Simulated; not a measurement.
# MoTe2 (P6_3/mmc): from the listed cell to zero pressure, part 3 of 4

Where does the pressure of MoTe2 (P6_3/mmc) vanish?

DFT r²SCAN, scalar-relativistic, plane waves, PAW. Earlier steps stand in the parts before. The runs add the D3(BJ) dispersion term to the functional named.

### Step 5. Next volume, run 4

File input.yaml:

```yaml
crystal:
  lattice:
    - [3.5481549248, 0.0, 0.0]
    - [-1.7740774624, 3.0727923014, 0.0]
    - [0.0, 0.0, 13.9279826922]
  atoms:
    - { symbol: Te, position: [0.3333333333, 0.6666666667, 0.6196715495] }
    - { symbol: Te, position: [0.6666666667, 0.3333333333, 0.1196715495] }
    - { symbol: Te, position: [0.3333333333, 0.6666666667, 0.8803284505] }
    - { symbol: Te, position: [0.6666666667, 0.3333333333, 0.3803284505] }
    - { symbol: Mo, position: [0.3333333333, 0.6666666667, 0.25] }
    - { symbol: Mo, position: [0.6666666667, 0.3333333333, 0.75] }
basis:
  ecutwfc: 500
  ecutrho_ratio: 4
kpoints:
  mp_grid: { grid: [10, 10, 2] }
hamiltonian:
  xc: r2scan
  dispersion: d3bj
scf:
  occupations: { method: gaussian, width: 0.05 }
output:
  forces: true
  stress: true
  eigenvalues: true
relax:
  f_tol: 0.04
  max_steps: 40
  cell: { stress_tol: 0.4, fix: [volume] }
```

Started as:

```console
$ dft run input.yaml --threads 4 --pin off --max-ram 10240MiB --backend cpu --events-out ev --progress --plain --runs-dir out
```

The program printed:

```text
Warning: the engine holds no damping parameters fitted to this dispersion correction and functional, so the run takes those fitted to r2scan beside the three-body term, which d3bj leaves out (hamiltonian.dispersion, under Limitations)
Warning: RAYON_NUM_THREADS=4 ignored (pool sized by the plan → 4); use --threads N
Engine: dft, aarch64-unknown-linux-gnu
Pseudopotentials: kind: paw
Pseudopotential: Te, paw, valence charge 16, recommended cutoff 500 eV (meta_gga), Te.paw
Pseudopotential: Mo, paw, valence charge 14, recommended cutoff 500 eV (meta_gga), Mo.paw
Functional definition: r2SCAN
  parameter k0 = 0.174
  parameter k1 = 0.065
  parameter a1 = 4.9479
  exchange = r2scan_x(k0 = k0, k1 = k1, a1 = a1)
  correlation = r2scan_c
Crystal: 6 atoms, lattice volume = 151.853 Å³
Basis set: ecut = 500 eV, 3867 PW (Γ), exchange–correlation on 108×108×432 points (64 copies of the dense FFT grid, shifted against one another)
Bands: 56, of which v1, the nominal top of the filled ones, is band 46 counted from 1 (45 counted from 0)
Symmetry: 24 space group operations
Space group: P63/mmc (ITA 194), of the structure as read, at distance tolerance 5.3e-5 Å
k-points: 28 of 200
Non-local potential: Te, projectors of the file, l = 0: 2, l = 1: 2, l = 2: 2, l = 3: 2
Non-local potential: Mo, projectors of the file, l = 0: 3, l = 1: 2, l = 2: 2, l = 3: 1
PAW form: soft (Blöchl's): semilocal exchange-correlation on the pseudo side does not see the compensation charge
PAW frozen core: Te, regenerated for the run's functional (the file was generated under x = pbe(κ = 0.804, μ = 0.2195149727645171), c = pbe(β = 0.06672455060314922))
PAW frozen core: Mo, regenerated for the run's functional (the file was generated under x = pbe(κ = 0.804, μ = 0.2195149727645171), c = pbe(β = 0.06672455060314922))
PAW one-centre angular grid: Te, 590 points (default); XC on 160 Gauss nodes
PAW one-centre angular grid: Mo, 590 points (default); XC on 160 Gauss nodes
Initial density: superposition of atomic densities (neutral atoms: chi_scale 0, normalization atom), corrected by the library's trained network
Initial wavefunctions: pseudopotential atomic-orbital guess
Functional: x = r2scan, c = r2scan; τ floored in thin density (d = 2e-4 eV/Å³)
SCF iter   1: F=—  HF=-37917.658259 eV  |F-HF|=—  |Δ(HF+E_count)|=         —  Δρ=9.02e-3  dr2=2.60e-1  dr2_τ=4.14e-2  ethr=1.77e-3  ⟨swp⟩=7.6  Hψ=6203  notcnv=0
preconditioner: auto → Resta (q_TF=auto, 2.510 Å⁻¹)  ε∞=6.4  [insulator: Δε(μ)=0.769 eV  Ē_g=7.811 eV  σ=0.050 eV  W_gap=1.00  n_scr=52 (ndim 8)  ℏωp=18.1 eV  f_vac=0.019  D(μ)=0.00/eV (n_scr^D=0)  ε∞_Penn≈6.4]
SCF iter   2: F=—  HF=-37917.712832 eV  |F-HF|=—  |Δ(HF+E_count)|=   5.46e-2  Δρ=4.83e-3  dr2=5.21e-2  dr2_τ=1.45e-2  ethr=2.82e-4  ⟨swp⟩=3.0  Hψ=2563  notcnv=0  defer=71
SCF iter   3: F=—  HF=-37917.712151 eV  |F-HF|=—  |Δ(HF+E_count)|=   6.81e-4  Δρ=2.71e-3  dr2=4.69e-3  dr2_τ=2.77e-4  ethr=5.66e-5  ⟨swp⟩=2.0  Hψ=1834  notcnv=0  defer=71
SCF iter   4: F=—  HF=-37917.717711 eV  |F-HF|=—  |Δ(HF+E_count)|=   5.56e-3  Δρ=2.55e-4  dr2=9.40e-5  dr2_τ=9.10e-6  ethr=5.10e-6  ⟨swp⟩=2.0  Hψ=2187  notcnv=0  defer=71
SCF iter   5: F=—  HF=-37917.717854 eV  |F-HF|=—  |Δ(HF+E_count)|=   1.43e-4  Δρ=8.14e-5  dr2=8.50e-6  dr2_τ=3.40e-7  ethr=1.02e-7  ⟨swp⟩=2.1  Hψ=2173  notcnv=0  defer=71
SCF iter   6: F=—  HF=-37917.717861 eV  |F-HF|=—  |Δ(HF+E_count)|=   7.74e-6  Δρ=1.81e-5  dr2=6.59e-7  dr2_τ=2.33e-8  ethr=9.24e-9  ⟨swp⟩=2.0  Hψ=2001  notcnv=0  defer=71
SCF iter   7: F=-37917.717862 eV  HF=-37917.717862 eV  |F-HF|=2.12e-8  |Δ(HF+E_count)|=   7.00e-7  Δρ=5.07e-6  dr2=3.42e-8  dr2_τ=2.75e-9  ethr=1.09e-10  ⟨swp⟩=11.6  Hψ=7066  notcnv=0
SCF 1 converged in 7 iterations: F = -37917.717862 eV  dr2 = 3.42e-8
relax step   1: F+E_penalty+E_count = -37917.71786222 eV  Δ(F+E_penalty+E_count) = +0.000e0 eV  max|allowed force component| = 4.157e-1 eV/Å  Δτ_max = 0.0000 Å  P = -1.652 GPa  Ω = 151.853 Å³  fix = [volume]  reactions: volume -1.652 GPa  (7 SCF iters, dr2 threshold 1.00e-7 eV, accepted)
Basis set: ecut = 500 eV, 3819 PW (Γ), exchange–correlation on 108×108×432 points (64 copies of the dense FFT grid, shifted against one another)
Initial density: handed on by an earlier stage of this run
Initial wavefunctions: those handed on with the density
iter 1 solved again at ethr=2.84e-4 eV; its pass at ethr=3.10e-3 eV (dr2=2.61e-1 eV) is discarded
SCF iter   1: F=—  HF=-37917.016795 eV  |F-HF|=—  |Δ(HF+E_count)|=         —  Δρ=9.72e-3  dr2=2.71e-1  dr2_τ=5.64e-1  ethr=2.84e-4  ⟨swp⟩=1.6  Hψ=7611  notcnv=0
preconditioner: auto → Resta (q_TF=auto, 2.510 Å⁻¹)  ε∞=6.1  [insulator: Δε(μ)=0.718 eV  Ē_g=8.039 eV  σ=0.050 eV  W_gap=1.00  n_scr=52 (ndim 8)  ℏωp=18.1 eV  f_vac=0.051  D(μ)=0.00/eV (n_scr^D=0)  ε∞_Penn≈6.1]
SCF iter   2: F=—  HF=-37917.513318 eV  |F-HF|=—  |Δ(HF+E_count)|=   4.97e-1  Δρ=5.07e-3  dr2=6.57e-2  dr2_τ=1.61e-2  ethr=2.84e-4  ⟨swp⟩=3.1  Hψ=2590  notcnv=0
SCF iter   3: F=—  HF=-37917.509907 eV  |F-HF|=—  |Δ(HF+E_count)|=   3.41e-3  Δρ=3.00e-3  dr2=1.02e-2  dr2_τ=2.10e-4  ethr=7.14e-5  ⟨swp⟩=2.0  Hψ=1987  notcnv=0  defer=20
SCF iter   4: F=—  HF=-37917.511651 eV  |F-HF|=—  |Δ(HF+E_count)|=   1.74e-3  Δρ=5.70e-4  dr2=9.59e-4  dr2_τ=2.22e-5  ethr=1.11e-5  ⟨swp⟩=3.0  Hψ=3028  notcnv=0  defer=21
SCF iter   5: F=—  HF=-37917.511643 eV  |F-HF|=—  |Δ(HF+E_count)|=   7.48e-6  Δρ=2.52e-4  dr2=1.59e-4  dr2_τ=3.88e-6  ethr=1.04e-6  ⟨swp⟩=2.6  Hψ=2481  notcnv=0  defer=21
SCF iter   6: F=—  HF=-37917.511764 eV  |F-HF|=—  |Δ(HF+E_count)|=   1.21e-4  Δρ=5.11e-5  dr2=4.68e-6  dr2_τ=1.55e-7  ethr=1.73e-7  ⟨swp⟩=2.0  Hψ=1919  notcnv=0  defer=21
SCF iter   7: F=—  HF=-37917.511768 eV  |F-HF|=—  |Δ(HF+E_count)|=   4.15e-6  Δρ=1.54e-5  dr2=1.12e-6  dr2_τ=2.49e-8  ethr=6.52e-10  ⟨swp⟩=9.5  Hψ=7004  notcnv=0
SCF iter   8: F=-37917.511768 eV  HF=-37917.511769 eV  |F-HF|=1.42e-8  |Δ(HF+E_count)|=   1.31e-7  Δρ=3.54e-6  dr2=4.15e-8  dr2_τ=1.19e-9  ethr=6.52e-10  ⟨swp⟩=5.9  Hψ=5201  notcnv=0
SCF 2 converged in 8 iterations: F = -37917.511768 eV  dr2 = 4.15e-8
relax step   2: F+E_penalty+E_count = -37917.51176850 eV  Δ(F+E_penalty+E_count) = +2.061e-1 eV  max|allowed force component| = 1.417e0 eV/Å  Δτ_max = 0.1248 Å  P = +5.977 GPa  Ω = 151.853 Å³  energy of the carried Pulay correction = +1.035e-17 eV  fix = [volume]  (8 SCF iters, dr2 threshold 6.00e-7 eV, rejected (line search))
Basis set: ecut = 500 eV, 3843 PW (Γ), exchange–correlation on 108×108×432 points (64 copies of the dense FFT grid, shifted against one another)
iter 1 solved again at ethr=1.09e-4 eV; its pass at ethr=3.10e-3 eV (dr2=1.01e-1 eV) is discarded
SCF iter   1: F=—  HF=-37917.590098 eV  |F-HF|=—  |Δ(HF+E_count)|=         —  Δρ=6.27e-3  dr2=9.33e-2  dr2_τ=2.90e-1  ethr=1.09e-4  ⟨swp⟩=1.9  Hψ=6425  notcnv=0
preconditioner: auto → Resta (q_TF=auto, 2.510 Å⁻¹)  ε∞=6.3  [insulator: Δε(μ)=0.826 eV  Ē_g=7.873 eV  σ=0.050 eV  W_gap=1.00  n_scr=52 (ndim 8)  ℏωp=18.1 eV  f_vac=0.022  D(μ)=0.00/eV (n_scr^D=0)  ε∞_Penn≈6.3]
SCF iter   2: F=—  HF=-37917.741118 eV  |F-HF|=—  |Δ(HF+E_count)|=   1.51e-1  Δρ=3.02e-3  dr2=1.31e-2  dr2_τ=3.46e-3  ethr=1.01e-4  ⟨swp⟩=3.0  Hψ=2429  notcnv=0
SCF iter   3: F=—  HF=-37917.742859 eV  |F-HF|=—  |Δ(HF+E_count)|=   1.74e-3  Δρ=1.88e-3  dr2=4.31e-3  dr2_τ=1.64e-4  ethr=1.43e-5  ⟨swp⟩=2.0  Hψ=1746  notcnv=0
SCF iter   4: F=—  HF=-37917.744040 eV  |F-HF|=—  |Δ(HF+E_count)|=   1.18e-3  Δρ=4.55e-4  dr2=5.41e-4  dr2_τ=2.71e-5  ethr=4.68e-6  ⟨swp⟩=2.3  Hψ=2136  notcnv=0
SCF iter   5: F=—  HF=-37917.743995 eV  |F-HF|=—  |Δ(HF+E_count)|=   4.58e-5  Δρ=1.29e-4  dr2=4.49e-5  dr2_τ=3.69e-6  ethr=5.88e-7  ⟨swp⟩=2.1  Hψ=1948  notcnv=0
SCF iter   6: F=—  HF=-37917.744016 eV  |F-HF|=—  |Δ(HF+E_count)|=   2.18e-5  Δρ=4.82e-5  dr2=4.66e-6  dr2_τ=2.24e-7  ethr=4.89e-8  ⟨swp⟩=2.0  Hψ=2056  notcnv=0
SCF iter   7: F=—  HF=-37917.744112 eV  |F-HF|=—  |Δ(HF+E_count)|=   9.55e-5  Δρ=1.35e-5  dr2=5.96e-7  dr2_τ=1.47e-8  ethr=5.06e-9  ⟨swp⟩=2.0  Hψ=2509  notcnv=0
SCF iter   8: F=—  HF=-37917.744112 eV  |F-HF|=—  |Δ(HF+E_count)|=   1.85e-7  Δρ=1.98e-6  dr2=5.61e-9  dr2_τ=3.99e-10  ethr=6.48e-10  ⟨swp⟩=2.0  Hψ=2072  notcnv=0
SCF iter   9: F=-37917.744112 eV  HF=-37917.744112 eV  |F-HF|=2.62e-10  |Δ(HF+E_count)|=   5.84e-9  Δρ=6.06e-7  dr2=9.18e-10  dr2_τ=3.40e-11  ethr=4.17e-12  ⟨swp⟩=6.2  Hψ=6064  notcnv=0
SCF 3 converged in 9 iterations: F = -37917.744112 eV  dr2 = 9.18e-10
relax step   3: F+E_penalty+E_count = -37917.74411205 eV  Δ(F+E_penalty+E_count) = -2.625e-2 eV  max|allowed force component| = 6.101e-2 eV/Å  Δτ_max = 0.0353 Å  P = +0.072 GPa  Ω = 151.853 Å³  energy of the carried Pulay correction = +2.070e-17 eV  fix = [volume]  reactions: volume +0.072 GPa  (9 SCF iters, accepted)
Basis set: ecut = 500 eV, 3891 PW (Γ), exchange–correlation on 108×108×432 points (64 copies of the dense FFT grid, shifted against one another)
iter 1 solved again at ethr=5.42e-7 eV; its pass at ethr=3.10e-3 eV (dr2=4.98e-4 eV) is discarded
SCF iter   1: F=—  HF=-37917.742434 eV  |F-HF|=—  |Δ(HF+E_count)|=         —  Δρ=4.91e-4  dr2=4.83e-4  dr2_τ=2.00e-3  ethr=5.42e-7  ⟨swp⟩=2.2  Hψ=8184  notcnv=0
preconditioner: auto → Resta (q_TF=auto, 2.510 Å⁻¹)  ε∞=6.3  [insulator: Δε(μ)=0.842 eV  Ē_g=7.859 eV  σ=0.050 eV  W_gap=1.00  n_scr=52 (ndim 8)  ℏωp=18.1 eV  f_vac=0.023  D(μ)=0.00/eV (n_scr^D=0)  ε∞_Penn≈6.3]
SCF iter   2: F=—  HF=-37917.744507 eV  |F-HF|=—  |Δ(HF+E_count)|=   2.07e-3  Δρ=2.53e-4  dr2=1.27e-4  dr2_τ=6.07e-6  ethr=5.25e-7  ⟨swp⟩=2.0  Hψ=2856  notcnv=0
SCF iter   3: F=—  HF=-37917.744620 eV  |F-HF|=—  |Δ(HF+E_count)|=   1.13e-4  Δρ=1.38e-4  dr2=4.77e-5  dr2_τ=4.54e-6  ethr=1.38e-7  ⟨swp⟩=2.0  Hψ=1902  notcnv=0
SCF iter   4: F=—  HF=-37917.744621 eV  |F-HF|=—  |Δ(HF+E_count)|=   3.93e-7  Δρ=6.08e-5  dr2=1.39e-5  dr2_τ=1.77e-6  ethr=5.19e-8  ⟨swp⟩=2.0  Hψ=1847  notcnv=0
SCF iter   5: F=—  HF=-37917.744621 eV  |F-HF|=—  |Δ(HF+E_count)|=   1.99e-7  Δρ=2.19e-5  dr2=1.03e-6  dr2_τ=2.57e-8  ethr=1.52e-8  ⟨swp⟩=2.0  Hψ=1848  notcnv=0
SCF iter   6: F=-37917.744621 eV  HF=-37917.744621 eV  |F-HF|=2.19e-8  |Δ(HF+E_count)|=   3.37e-7  Δρ=4.20e-6  dr2=2.89e-8  dr2_τ=7.44e-10  ethr=2.53e-10  ⟨swp⟩=6.8  Hψ=6194  notcnv=0
SCF 4 converged in 6 iterations: F = -37917.744621 eV  dr2 = 2.89e-8
relax step   4: F+E_penalty+E_count = -37917.74462095 eV  Δ(F+E_penalty+E_count) = -5.089e-4 eV  max|allowed force component| = 3.386e-2 eV/Å  Δτ_max = 0.0008 Å  P = +0.258 GPa  Ω = 151.853 Å³  energy of the carried Pulay correction = +2.070e-17 eV  fix = [volume]  reactions: volume +0.258 GPa  (6 SCF iters, dr2 threshold 2.33e-7 eV, accepted)
Initial wavefunctions: pseudopotential atomic-orbital guess (no wavefunctions were taken with the density)
iter 1 solved again at ethr=1.09e-7 eV; its pass at ethr=3.10e-3 eV (dr2=1.01e-4 eV) is discarded
SCF iter   1: F=—  HF=-37917.744530 eV  |F-HF|=—  |Δ(HF+E_count)|=         —  Δρ=2.28e-5  dr2=5.41e-8  dr2_τ=1.77e-7  ethr=1.09e-7  ⟨swp⟩=4.1  Hψ=10538  notcnv=0
preconditioner: auto → Resta (q_TF=auto, 2.510 Å⁻¹)  ε∞=6.3  [insulator: Δε(μ)=0.828 eV  Ē_g=7.859 eV  σ=0.050 eV  W_gap=1.00  n_scr=52 (ndim 8)  ℏωp=18.1 eV  f_vac=0.024  D(μ)=0.00/eV (n_scr^D=0)  ε∞_Penn≈6.3]
SCF iter   2: F=—  HF=-37917.744629 eV  |F-HF|=—  |Δ(HF+E_count)|=   9.90e-5  Δρ=1.17e-5  dr2=2.16e-8  dr2_τ=4.43e-8  ethr=5.88e-11  ⟨swp⟩=2.9  Hψ=3061  notcnv=0
SCF iter   3: F=-37917.744631 eV  HF=-37917.744631 eV  |F-HF|=6.98e-9  |Δ(HF+E_count)|=   1.69e-6  Δρ=1.04e-6  dr2=1.35e-9  dr2_τ=3.04e-10  ethr=4.17e-12  ⟨swp⟩=5.4  Hψ=6767  notcnv=0
SCF 5 converged in 3 iterations: F = -37917.744631 eV  dr2 = 1.35e-9
relax step   5: F+E_penalty+E_count = -37917.74463101 eV  Δ(F+E_penalty+E_count) = -1.006e-5 eV  max|allowed force component| = 3.386e-2 eV/Å  Δτ_max = 0.0000 Å  P = +0.258 GPa  Ω = 151.853 Å³  fix = [volume]  reactions: volume +0.258 GPa  stress off target by 2.72e-1 GPa on what of the cell is left free  SCF on the basis re-selected at this cell (its energy is not comparable with the rows above)  (3 SCF iters)
basis re-selected at this cell: Δ(F+E_penalty+E_count) = -1.006e-5 eV, ΔP = -0.000 GPa vs the last step (what re-selecting the basis moved, of the pressure what is left beyond the Pulay correction that the steps carried, after the strain that the cell walked since its last selection, with what the two solves' SCF thresholds leave and, on support functions, any second-order correction that the steps lacked; it is no measure of the basis error at this ecutwfc). This SCF's stress stands 2.72e-1 GPa from its target on what of the cell is left free (relax.cell.stress_tol is 4.00e-1 GPa) and its largest allowed force component is 3.39e-2 eV/Å (relax.f_tol is 4.00e-2 eV/Å): within both
SCF converged after 3 iterations
Free energy (F): -37917.744631 eV
Harris-Foulkes:  -37917.744631 eV  (|F-HF|=6.98e-9)
Internal energy: -37917.744631 eV  (E = F + TS)
E sigma→0 (E₀):  -37917.744631 eV
Fermi energy:    12.589852 eV
--- Per-component energies (eV) ---
  E_band       = -1240.676673
  E_kinetic    = 1606.484383
  E_local      = -7551.569550  (includes V_loc(G=0)·N_el)
  E_nonlocal   = -953.503186
  E_hartree    = 4207.704556
  E_xc         = -819.161106
  E_vxc        = -960.693641  (∫ρ·V_xc dr)
  E_paw        = -25182.394063  (= ΣΔE_a)
  E_vpaw       = -1857.793596  (= ΣTr[D̂ρ^β])
  E_aug_tail   = -0.000154  (compensation charges beyond the density's cutoff)
  E_vtau       = 60.989640  (kinetic-family band-sum trace: ∫τ·v_τ [+ j·A + Jᵃ·Aᵃ] dr)
  E_ewald      = -9224.512470
  E_disp       = -1.490057  (pairwise vdW)
  E_core_change = 0.697015  (= ΣΔE_core)
  E_smearing   = -0.000000  (= −TS)
  E_closure    = 0.000000  (closes the sum)
  Σ components = -37917.744631   (vs F -37917.744631, Δ=0.00e0)
--- Forces (eV/Å), atoms counted from 1 ---
  atom   1  Te     0.00000000     0.00000000    -0.03385836
  atom   2  Te     0.00000000    -0.00000000    -0.03385836
  atom   3  Te     0.00000000     0.00000000     0.03385836
  atom   4  Te     0.00000000    -0.00000000     0.03385836
  atom   5  Mo     0.00000000     0.00000000     0.00000000
  atom   6  Mo     0.00000000    -0.00000000     0.00000000
  max |Σ_I F_I| component: 1.39e-17 eV/Å
--- Stress (GPa, compression-positive) ---
        0.121530      -0.000000       0.000000
        0.000000       0.121530       0.000000
        0.000000       0.000000       0.530137
  P = ⅓ Tr σ = 0.2577 GPa (2.577 kbar)
--- Band table (eV; the first three rows and the last of 28) ---
  k-point 0: bands = ["-50.6603", "-50.6603", "-25.4683", "-25.4683", "-25.4679", "-25.4679", "-25.4489", "-25.4489", "-25.4486", "-25.4486", "-25.3947", "-25.3947", "-25.3932", "-25.3932", "-25.3808", "-25.3808", "-25.3794", "-25.3794", "-25.3674", "-25.3660", "-25.3565", "-25.3550", "-24.0770", "-24.0770", "-23.9407", "-23.9407", "-23.9407", "-23.9407", "-1.3932", "-1.0912", "-0.4362", "0.0519", "6.0533", "7.3379", "9.0325", "10.1434", "10.1434", "10.1596", "10.1596", "10.9584", "10.9584", "10.9942", "10.9942", "11.1517", "11.7501", "12.1786", "15.1169", "15.1169", "15.2412", "15.2412", "15.3723", "15.3723", "15.6169", "15.6169", "18.4125", "18.7965"]
  k-point 1: bands = ["-50.6603", "-50.6603", "-25.4681", "-25.4681", "-25.4681", "-25.4681", "-25.4487", "-25.4487", "-25.4487", "-25.4487", "-25.3940", "-25.3940", "-25.3940", "-25.3940", "-25.3801", "-25.3801", "-25.3801", "-25.3801", "-25.3667", "-25.3667", "-25.3557", "-25.3557", "-24.0770", "-24.0770", "-23.9407", "-23.9407", "-23.9407", "-23.9407", "-1.2731", "-1.2731", "-0.1646", "-0.1646", "6.5576", "6.5576", "10.1042", "10.1042", "10.1514", "10.1514", "10.1514", "10.1514", "10.9764", "10.9764", "10.9764", "10.9764", "12.0743", "12.0743", "15.1551", "15.1551", "15.1551", "15.1551", "15.5181", "15.5181", "15.5181", "15.5181", "18.6828", "18.6828"]
  k-point 2: bands = ["-50.6594", "-50.6594", "-25.4667", "-25.4663", "-25.4659", "-25.4656", "-25.4514", "-25.4512", "-25.4467", "-25.4465", "-25.3957", "-25.3952", "-25.3941", "-25.3939", "-25.3843", "-25.3830", "-25.3810", "-25.3796", "-25.3664", "-25.3651", "-25.3552", "-25.3539", "-24.0683", "-24.0683", "-23.9552", "-23.9552", "-23.9431", "-23.9431", "-1.2472", "-0.9470", "-0.3301", "0.1449", "6.2116", "7.4861", "8.9365", "9.8260", "9.8573", "10.2552", "10.2807", "10.4643", "10.7624", "10.8081", "10.9651", "11.1792", "11.9545", "12.0195", "14.7097", "14.7708", "14.8038", "14.9115", "15.0434", "15.1985", "15.3377", "15.4107", "18.9484", "19.3597"]
  k-point 27: bands = ["-50.6496", "-50.6496", "-25.4807", "-25.4807", "-25.4505", "-25.4505", "-25.4376", "-25.4376", "-25.4351", "-25.4351", "-25.4158", "-25.4158", "-25.4002", "-25.4002", "-25.3869", "-25.3869", "-25.3858", "-25.3858", "-25.3610", "-25.3610", "-25.3424", "-25.3424", "-24.0695", "-24.0695", "-24.0057", "-24.0057", "-23.9801", "-23.9801", "1.1199", "1.1199", "1.4042", "1.4042", "7.1065", "7.1065", "7.2411", "7.2411", "8.2479", "8.2479", "8.4004", "8.4004", "9.2243", "9.2243", "10.0980", "10.0980", "11.8608", "11.8608", "13.2437", "13.2437", "13.9775", "13.9775", "14.5010", "14.5010", "16.0460", "16.0460", "17.4469", "17.4469"]
--- Relaxed structure (4 steps of the walk, 3 accepted, 1 SCFs on fresh bases) ---
  F+E_penalty+E_count = -37917.74463101 eV   max|allowed force component| = 3.386e-2 eV/Å   (the final SCF, on the basis selected at the relaxed cell)
  cell:  # Å, volume = 151.8532 Å³
    - [3.5377285992520946, 0.0, 0.0]
    - [-1.7688642996260473, 3.063762838647052, 0.0]
    - [0.0, 0.0, 14.010200233060448]
  atoms:
    - { symbol: Te, position: [0.3333333333333333, 0.6666666666666666, 0.6222611520463209] }
    - { symbol: Te, position: [0.6666666666666666, 0.3333333333333333, 0.12226115204632074] }
    - { symbol: Te, position: [0.3333333333333333, 0.6666666666666666, 0.8777388479536793] }
    - { symbol: Te, position: [0.6666666666666666, 0.3333333333333333, 0.37773884795367935] }
    - { symbol: Mo, position: [0.3333333333333333, 0.6666666666666666, 0.25] }
    - { symbol: Mo, position: [0.6666666666666666, 0.3333333333333333, 0.75] }
```

Run time: 35 s. Hardware: 4 threads of Arm Neoverse V1, shared host; peak memory 0.97 GiB.

Step by step:

| step | energy from step 1 (meV/atom) | largest force component (eV/Å) | pressure (GPa) | volume (Å³/atom) |
| --- | --- | --- | --- | --- |
| 1 | 0.0 | 0.416 | -1.65 | 25.309 |
| 2 | 34.3 | 1.417 | 5.98 | 25.309 |
| 3 | -4.4 | 0.061 | 0.07 | 25.309 |
| 4 | -4.5 | 0.034 | 0.26 | 25.309 |
| 5 | -4.5 | 0.034 | 0.26 | 25.309 |

Step 1 is the start. Step 2 was tried and not accepted. Step 5 repeats the geometry before it on a plane-wave basis chosen anew for the final cell, which leaves the energy as it was.

In short: volume 25.309 Å³/atom, pressure 0.26 GPa, gap on the mesh 0.83 eV.

[end of part 3 of 4]
